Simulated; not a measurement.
# Ionising polonium step by step, Po⁶³⁺ to Po⁸³⁺

Wanted: the ionisation ladder of polonium and its errors against NIST. The LB94 potential has no energy functional, so minus the highest eigenvalue is the estimate.

Program: a radial shooting solver on a logarithmic mesh, Libxc functionals. Level of theory: Dirac Kohn-Sham, LB94 model potential, spin-unpolarised, spherical densities, finite nucleus; open shells fill j = l - 1/2 first. These are calculated values, not measurements, unless marked.

## 1. The system

| Item | Value |
| --- | --- |
| element | polonium (Z = 84) |
| charges | 63 to 83 |
| first configuration | [Ar] 3d3 |
| last configuration | 1s1 |

In the logs a row gives level, spin channel, occupation and eigenvalue; Etot, Ekin, Encl (electron-nucleus), Eh (Hartree) and Exc are energies, all in hartree; err is the last residual, it the number of iterations.

LB94 adds a gradient term to the LDA potential that gives it a −1/r tail. It is a model potential with no energy functional, so Etot and Exc are not given.

## 2. Po⁶³⁺, [Ar] 3d3

The run's settings:

```text
Z 84
configuration [Ar] 3d3
relativity Dirac
functional lda,pw
model_potential LB94
spin unpolarised
j_filling energy
nucleus finite rms 5.5628 fm
c 137.035999084
```

The program printed:

```text
1s1/2   1   2.0000       -3603.89190270
2s1/2   1   2.0000        -789.50369497
2p1/2   1   2.0000        -767.56594766
2p3/2   1   4.0000        -675.61571646
3s1/2   1   2.0000        -302.14678973
3p1/2   1   2.0000        -293.28738232
3p3/2   1   4.0000        -270.02983754
3d3/2   1   3.0000        -257.26479213
3d5/2   1   0.0000        -252.06070967
Etot None
Ekin 21868.70883811355
Encl -41887.124361879745
Eh 2166.40664703393
Exc None
err 5.040660882931589e-10
it 13
```

Highest occupied level: 3d3/2 at -7000.5 eV.

Radial moments (bohr):

| level | occupation | energy (eV) | <r> | outermost maximum (interpolated) | 90 % within | nodes |
| --- | --- | --- | --- | --- | --- | --- |
| 2s1/2 | 2 | -21483 | 0.06419 | 0.0553 | 0.101 | 1 |
| 2p1/2 | 2 | -20887 | 0.05247 | 0.0402 | 0.0878 | 0 |
| 2p3/2 | 4 | -18384.4 | 0.06146 | 0.0481 | 0.0996 | 0 |
| 3s1/2 | 2 | -8221.8 | 0.1602 | 0.152 | 0.235 | 2 |
| 3p1/2 | 2 | -7980.8 | 0.1501 | 0.140 | 0.225 | 1 |
| 3p3/2 | 4 | -7347.9 | 0.1643 | 0.155 | 0.244 | 1 |
| 3d3/2 | 3 | -7000.5 | 0.1405 | 0.118 | 0.216 | 0 |
| 3d5/2 | 0 | -6858.9 | 0.1449 | 0.122 | 0.221 | 0 |

The radial density on a logarithmic grid:

| r (bohr) | 4πr²ρ (e/bohr) |
| --- | --- |
| 0.000597 | 6.719 |
| 0.000829 | 10.91 |
| 0.00114 | 17.21 |
| 0.00159 | 26.87 |
| 0.00218 | 40.33 |
| 0.00303 | 58.75 |
| 0.00417 | 80.43 |
| 0.00579 | 103.1 |
| 0.00798 | 119.6 |
| 0.0111 | 124.0 |
| 0.0153 | 115.9 |
| 0.0212 | 108.9 |
| 0.0292 | 121.7 |
| 0.0405 | 146.1 |
| 0.0557 | 138.0 |
| 0.0774 | 92.85 |
| 0.107 | 78.02 |
| 0.148 | 84.47 |
| 0.204 | 46.75 |
| 0.283 | 8.263 |
| 0.389 | 0.3601 |

## 3. Po⁶⁴⁺, [Ar] 3d2

Settings, as their differences from step 2:

```diff
@@ -1,3 +1,3 @@
 Z 84
-configuration [Ar] 3d3
+configuration [Ar] 3d2 4s0 4p0
 relativity Dirac
```

The program printed:

```text
1s1/2   1   2.0000       -3611.80373513
2s1/2   1   2.0000        -797.20734731
2p1/2   1   2.0000        -775.38811747
2p3/2   1   4.0000        -683.34556726
3s1/2   1   2.0000        -307.78214264
3p1/2   1   2.0000        -299.12659534
3p3/2   1   4.0000        -275.58923258
3d3/2   1   2.0000        -263.39365648
3d5/2   1   0.0000        -258.09682144
4s1/2   1   0.0000        -161.36119957
4p1/2   1   0.0000        -157.67071584
4p3/2   1   0.0000        -148.56820091
Etot None
Ekin 21600.801247443607
Encl -41228.357201299055
Eh 2026.779717417973
Exc None
err 1.3208509323910585e-08
it 14
```

The top filled level is 3d3/2, -7167.3 eV.

## 4. Po⁶⁵⁺, [Ar] 3d1

Settings, as their differences from step 3:

```diff
@@ -1,3 +1,3 @@
 Z 84
-configuration [Ar] 3d2 4s0 4p0
+configuration [Ar] 3d1
 relativity Dirac
```

The program printed:

```text
1s1/2   1   2.0000       -3619.81458933
2s1/2   1   2.0000        -805.00010162
2p1/2   1   2.0000        -783.30412071
2p3/2   1   4.0000        -691.16563295
3s1/2   1   2.0000        -313.45099511
3p1/2   1   2.0000        -305.00464510
3p3/2   1   4.0000        -281.18531404
3d3/2   1   1.0000        -269.57500786
3d5/2   1   0.0000        -264.18355587
Etot None
Ekin 21326.00686825367
Encl -40561.36281983324
Eh 1892.0123373785657
Exc None
err 1.5856898615080963e-08
it 13
```

Highest occupied level: 3d3/2 at -7335.5 eV.

## 5. Po⁶⁶⁺, [Ar]

Settings, as their differences from step 4:

```diff
@@ -1,3 +1,3 @@
 Z 84
-configuration [Ar] 3d1
+configuration [Ar]
 relativity Dirac
```

The program printed:

```text
1s1/2   1   2.0000       -3627.92540729
2s1/2   1   2.0000        -812.88297011
2p1/2   1   2.0000        -791.31500857
2p3/2   1   4.0000        -699.07686489
3s1/2   1   2.0000        -319.15050184
3p1/2   1   2.0000        -310.91870101
3p3/2   1   4.0000        -286.81546055
Etot None
Ekin 21044.185890874403
Encl -39886.059579854686
Eh 1762.2254782296493
Exc None
err 1.1785419975950287e-08
it 13
```

The top filled level is 3p3/2, -7804.6 eV.

## 6. Po⁶⁷⁺, [Ne] 3s2 3p5

Settings, as their differences from step 5:

```diff
@@ -1,3 +1,3 @@
 Z 84
-configuration [Ar]
+configuration [Ne] 3s2 3p5
 relativity Dirac
```

The program printed:

```text
1s1/2   1   2.0000       -3636.11761230
2s1/2   1   2.0000        -819.88634756
2p1/2   1   2.0000        -798.58031800
2p3/2   1   4.0000        -706.15102654
3s1/2   1   2.0000        -324.57052775
3p1/2   1   2.0000        -316.54052401
3p3/2   1   3.0000        -292.18539573
Etot None
Ekin 20746.897879412903
Encl -39192.73878328891
Eh 1647.0049501845301
Exc None
err 1.0825038250721421e-08
it 13
```

Highest occupied level: 3p3/2 at -7950.8 eV.

## 7. Po⁶⁸⁺, [Ne] 3s2 3p4

Settings, as their differences from step 6:

```diff
@@ -1,3 +1,3 @@
 Z 84
-configuration [Ne] 3s2 3p5
+configuration [Ne] 3s2 3p4
 relativity Dirac
```

The program printed:

```text
1s1/2   1   2.0000       -3644.39027341
2s1/2   1   2.0000        -826.94738752
2p1/2   1   2.0000        -805.90725082
2p3/2   1   4.0000        -713.28405183
3s1/2   1   2.0000        -330.02202769
3p1/2   1   2.0000        -322.20115337
3p3/2   1   2.0000        -297.58856793
Etot None
Ekin 20443.554570338165
Encl -38492.525925499795
Eh 1536.3871714578886
Exc None
err 9.592153765487848e-09
it 13
```

Highest occupied level: 3p3/2 at -8097.8 eV.

## 8. Po⁶⁹⁺, [Ne] 3s2 3p3

Settings, as their differences from step 7:

```diff
@@ -1,3 +1,3 @@
 Z 84
-configuration [Ne] 3s2 3p4
+configuration [Ne] 3s2 3p3
 relativity Dirac
```

The program printed:

```text
1s1/2   1   2.0000       -3652.74473144
2s1/2   1   2.0000        -834.06712574
2p1/2   1   2.0000        -813.29675667
2p3/2   1   4.0000        -720.47697025
3s1/2   1   2.0000        -335.50559706
3p1/2   1   2.0000        -327.90184307
3p3/2   1   1.0000        -303.02547943
Etot None
Ekin 20134.017717377144
Encl -37785.310732157464
Eh 1430.436092027984
Exc None
err 8.098824202813827e-09
it 13
```

Highest occupied level: 3p3/2 at -8245.7 eV.

## 9. Po⁷⁰⁺, [Ne] 3s2 3p2

Settings, as their differences from step 8:

```diff
@@ -1,3 +1,3 @@
 Z 84
-configuration [Ne] 3s2 3p3
+configuration [Ne] 3s2 3p2
 relativity Dirac
```

The program printed:

```text
1s1/2   1   2.0000       -3661.18276796
2s1/2   1   2.0000        -841.24709384
2p1/2   1   2.0000        -820.75019972
2p3/2   1   4.0000        -727.73130055
3s1/2   1   2.0000        -341.02310949
3p1/2   1   2.0000        -333.64528639
3p3/2   1   0.0000        -308.49784212
Etot None
Ekin 19818.1147104317
Encl -37070.9464984061
Eh 1329.2132632062867
Exc None
err 6.418948258306513e-09
it 13
```

The top filled level is 3p1/2, -9079.0 eV.

## 10. Po⁷¹⁺, [Ne] 3s2 3p1

Settings, as their differences from step 9:

```diff
@@ -1,3 +1,3 @@
 Z 84
-configuration [Ne] 3s2 3p2
+configuration [Ne] 3s2 3p1 4s0 3d0
 relativity Dirac
```

The program printed:

```text
1s1/2   1   2.0000       -3670.77361102
2s1/2   1   2.0000        -849.07387073
2p1/2   1   2.0000        -828.87510389
2p3/2   1   4.0000        -735.61060050
3s1/2   1   2.0000        -346.72918398
3p1/2   1   1.0000        -339.62689705
3p3/2   1   0.0000        -314.15576651
4s1/2   1   0.0000        -186.72621207
3d3/2   1   0.0000        -305.40547735
3d5/2   1   0.0000        -299.53137560
Etot None
Ekin 19402.42210405115
Encl -36223.95728809736
Eh 1225.1788815487275
Exc None
err 4.751734784621525e-09
it 13
```

3p1/2 is the highest filled level (-9241.7 eV).

## 11. Po⁷²⁺, [Ne] 3s2

Settings, as their differences from step 10:

```diff
@@ -1,3 +1,3 @@
 Z 84
-configuration [Ne] 3s2 3p1 4s0 3d0
+configuration [Ne] 3s2
 relativity Dirac
```

The program printed:

```text
1s1/2   1   2.0000       -3680.46967415
2s1/2   1   2.0000        -856.97652040
2p1/2   1   2.0000        -837.07688886
2p3/2   1   4.0000        -743.56506429
3s1/2   1   2.0000        -352.44270954
Etot None
Ekin 18977.6644929342
Encl -35367.09630021507
Eh 1126.4249216700591
Exc None
err 3.384562240131267e-09
it 13
```

The top filled level is 3s1/2, -9590.5 eV.

## 12. Po⁷³⁺, [Ne] 3s1

Settings, as their differences from step 11:

```diff
@@ -1,3 +1,3 @@
 Z 84
-configuration [Ne] 3s2
+configuration [Ne] 3s1 3p0 4s0
 relativity Dirac
```

The program printed:

```text
1s1/2   1   2.0000       -3689.23974371
2s1/2   1   2.0000        -864.41927316
2p1/2   1   2.0000        -844.76035031
2p3/2   1   4.0000        -751.05901030
3s1/2   1   1.0000        -358.06981289
3p1/2   1   0.0000        -351.54522667
3p3/2   1   0.0000        -325.39618527
4s1/2   1   0.0000        -194.06146810
Etot None
Ekin 18535.70003142432
Encl -34491.61146195821
Eh 1039.5540182129275
Exc None
err 1.6083438665567922e-09
it 13
```

3s1/2 is the highest filled level (-9743.6 eV).

## 13. Po⁷⁴⁺, [Ne]

Settings, as their differences from step 12:

```diff
@@ -1,3 +1,3 @@
 Z 84
-configuration [Ne] 3s1 3p0 4s0
+configuration [Ne] 3s0 3p0
 relativity Dirac
```

The program printed:

```text
1s1/2   1   2.0000       -3698.12286659
2s1/2   1   2.0000        -871.98236397
2p1/2   1   2.0000        -852.54838035
2p3/2   1   4.0000        -758.67542846
3s1/2   1   0.0000        -364.50330563
3p1/2   1   0.0000        -358.21527511
3p3/2   1   0.0000        -331.75318285
Etot None
Ekin 18081.143756588463
Encl -33602.76292924658
Eh 957.6210432791484
Exc None
err 8.583833366690523e-10
it 13
```

The top filled level is 2p3/2, -20645 eV.

## 14. Po⁷⁵⁺, [He] 2s2 2p5

Settings, as their differences from step 13:

```diff
@@ -1,3 +1,3 @@
 Z 84
-configuration [Ne] 3s0 3p0
+configuration [He] 2s2 2p5 3s0 3p0
 relativity Dirac
```

The program printed:

```text
1s1/2   1   2.0000       -3717.90099979
2s1/2   1   2.0000        -885.82983331
2p1/2   1   2.0000        -867.96746665
2p3/2   1   3.0000        -773.00302693
3s1/2   1   0.0000        -371.94645499
3p1/2   1   0.0000        -366.22875302
3p3/2   1   0.0000        -339.21676902
Etot None
Ekin 17297.90627100086
Encl -31921.241274949236
Eh 806.5622852508257
Exc None
err 6.163083282217269e-10
it 13
```

The top filled level is 2p3/2, -21034 eV.

## 15. Po⁷⁶⁺, [He] 2s2 2p4

Settings, as their differences from step 14:

```diff
@@ -1,3 +1,3 @@
 Z 84
-configuration [He] 2s2 2p5 3s0 3p0
+configuration [He] 2s2 2p4
 relativity Dirac
```

The program printed:

```text
1s1/2   1   2.0000       -3737.87956417
2s1/2   1   2.0000        -899.73662513
2p1/2   1   2.0000        -883.48933812
2p3/2   1   2.0000        -787.41401189
Etot None
Ekin 16499.162295133647
Encl -30223.136986954065
Eh 669.0897118085325
Exc None
err 4.3902670627742757e-10
it 13
```

Highest occupied level: 2p3/2 at -21427 eV.

## 16. Po⁷⁷⁺, [He] 2s2 2p3

Settings, as their differences from step 15:

```diff
@@ -1,3 +1,3 @@
 Z 84
-configuration [He] 2s2 2p4
+configuration [He] 2s2 2p3 3s0 3p0
 relativity Dirac
```

The program printed:

```text
1s1/2   1   2.0000       -3758.06303689
2s1/2   1   2.0000        -913.69178610
2p1/2   1   2.0000        -899.10849828
2p3/2   1   1.0000        -801.90024158
3s1/2   1   0.0000        -386.97461917
3p1/2   1   0.0000        -382.45161567
3p3/2   1   0.0000        -354.32499192
Etot None
Ekin 15684.74389718584
Encl -28508.398464938804
Eh 545.4422348464974
Exc None
err 3.105458858318833e-10
it 13
```

2p3/2 is the highest filled level (-21821 eV).

## 17. Po⁷⁸⁺, [He] 2s2 2p2

Settings, as their differences from step 16:

```diff
@@ -1,3 +1,3 @@
 Z 84
-configuration [He] 2s2 2p3 3s0 3p0
+configuration [He] 2s2 2p2
 relativity Dirac
```

The program printed:

```text
1s1/2   1   2.0000       -3778.45827650
2s1/2   1   2.0000        -927.67917860
2p1/2   1   2.0000        -914.81742275
2p3/2   1   0.0000        -816.45012065
Etot None
Ekin 14854.464372613293
Encl -26776.955084248082
Eh 435.8584231365985
Exc None
err 2.141814034149222e-10
it 13
```

Highest occupied level: 2p1/2 at -24893 eV.

## 18. Po⁷⁹⁺, [He] 2s2 2p1

Settings, as their differences from step 17:

```diff
@@ -1,3 +1,3 @@
 Z 84
-configuration [He] 2s2 2p2
+configuration [He] 2s2 2p1
 relativity Dirac
```

The program printed:

```text
1s1/2   1   2.0000       -3803.14343310
2s1/2   1   2.0000        -942.50554501
2p1/2   1   1.0000        -931.83200249
2p3/2   1   0.0000        -831.91688482
Etot None
Ekin 13646.660550433724
Encl -24558.559722505204
Eh 328.3709193484874
Exc None
err 1.1843226085247033e-10
it 13
```

The top filled level is 2p1/2, -25356 eV.

## 19. Po⁸⁰⁺, [He] 2s2

Settings, as their differences from step 18:

```diff
@@ -1,3 +1,3 @@
 Z 84
-configuration [He] 2s2 2p1
+configuration [He] 2s2 2p0 3s0
 relativity Dirac
```

The program printed:

```text
1s1/2   1   2.0000       -3828.18547572
2s1/2   1   2.0000        -957.16289422
2p1/2   1   0.0000        -948.78248978
2p3/2   1   0.0000        -847.26416168
3s1/2   1   0.0000        -410.24808359
Etot None
Ekin 12411.253432171505
Encl -22311.786405856954
Eh 237.84075226739344
Exc None
err 1.557797795126303e-08
it 12
```

2s1/2 is the highest filled level (-26046 eV).

## 20. Po⁸¹⁺, [He] 2s1

Settings, as their differences from step 19:

```diff
@@ -1,3 +1,3 @@
 Z 84
-configuration [He] 2s2 2p0 3s0
+configuration [He] 2s1 2p0 3s0
 relativity Dirac
```

The program printed:

```text
1s1/2   1   2.0000       -3848.84707717
2s1/2   1   1.0000        -970.80788633
2p1/2   1   0.0000        -964.31953845
2p3/2   1   0.0000        -861.54273532
3s1/2   1   0.0000        -417.72194416
Etot None
Ekin 11144.780892285196
Encl -20033.753691511956
Eh 173.62070399693687
Exc None
err 9.894616366658534e-09
it 12
```

2s1/2 is the highest filled level (-26417 eV).

## 21. Po⁸²⁺, [He]

Settings, as their differences from step 20:

```diff
@@ -1,3 +1,3 @@
 Z 84
-configuration [He] 2s1 2p0 3s0
+configuration [He]
 relativity Dirac
```

The program printed:

```text
1s1/2   1   2.0000       -3869.91019224
Etot None
Ekin 9851.31706782971
Encl -17728.396052065556
Eh 123.56830181285255
Exc None
err 9.018410678905556e-09
it 9
```

The top filled level is 1s1/2, -105306 eV.

## 22. Po⁸³⁺, 1s1

Settings, as their differences from step 21:

```diff
@@ -1,3 +1,3 @@
 Z 84
-configuration [He]
+configuration 1s1 2s0 2p0
 relativity Dirac
```

The program printed:

```text
1s1/2   1   1.0000       -3924.14485077
2s1/2   1   0.0000       -1006.65060947
2p1/2   1   0.0000       -1005.76572173
2p3/2   1   0.0000        -897.96337102
Etot None
Ekin 4961.930904689286
Encl -8900.548996692076
Eh 31.030101499099043
Exc None
err 1.843398632295714e-10
it 12
```

The top filled level is 1s1/2, -106781 eV.

## 23. Results

| species | configuration | −ε(HOMO) (eV) | NIST (eV) | error (%) |
| --- | --- | --- | --- | --- |
| Po⁶³⁺ | [Ar] 3d3 | 7000.5 | 7015 (theory) | -0.2 |
| Po⁶⁴⁺ | [Ar] 3d2 | 7167.3 | 7191 (theory) | -0.3 |
| Po⁶⁵⁺ | [Ar] 3d1 | 7335.5 | 7350 (theory) | -0.2 |
| Po⁶⁶⁺ | [Ar] | 7804.6 | 7810 (theory) | -0.1 |
| Po⁶⁷⁺ | [Ne] 3s2 3p5 | 7950.8 | 7950 (theory) | +0.0 |
| Po⁶⁸⁺ | [Ne] 3s2 3p4 | 8097.8 | 8100 (theory) | -0.0 |
| Po⁶⁹⁺ | [Ne] 3s2 3p3 | 8245.7 | 8240 (theory) | +0.1 |
| Po⁷⁰⁺ | [Ne] 3s2 3p2 | 9079.0 | 9050 (theory) | +0.3 |
| Po⁷¹⁺ | [Ne] 3s2 3p1 | 9241.7 | 9220 (theory) | +0.2 |
| Po⁷²⁺ | [Ne] 3s2 | 9590.5 | 9550 (theory) | +0.4 |
| Po⁷³⁺ | [Ne] 3s1 | 9743.6 | 9710 (theory) | +0.3 |
| Po⁷⁴⁺ | [Ne] | 20645 | 20670 (theory) | -0.1 |
| Po⁷⁵⁺ | [He] 2s2 2p5 | 21034 | 21050 (theory) | -0.1 |
| Po⁷⁶⁺ | [He] 2s2 2p4 | 21427 | 21470 (theory) | -0.2 |
| Po⁷⁷⁺ | [He] 2s2 2p3 | 21821 | 21860 (theory) | -0.2 |
| Po⁷⁸⁺ | [He] 2s2 2p2 | 24893 | 24860 (theory) | +0.1 |
| Po⁷⁹⁺ | [He] 2s2 2p1 | 25356 | 25360 (theory) | -0.0 |
| Po⁸⁰⁺ | [He] 2s2 | 26046 | 25990 (theory) | +0.2 |
| Po⁸¹⁺ | [He] 2s1 | 26417 | 26390.4 (theory) | +0.1 |
| Po⁸²⁺ | [He] | 105306 | 105064.3 (theory) | +0.2 |
| Po⁸³⁺ | 1s1 | 106781 | 106983.4 (theory) | -0.2 |

Reference values: NIST Atomic Spectra Database (exp. measured, semi-emp. semi-empirical, theory a theoretical value adopted there). The steepest step, after dividing by the final charge, comes at Po⁸²⁺ in [He], where the value goes from 26417 to 105306 eV. There the highest level belongs to another shell. Spin polarisation and multiplet splitting are left out.

Run times: 21 timed runs behind this needed 0.01 to 0.06 s of wall time each (median 0.03 s), on one thread (processor not recorded).
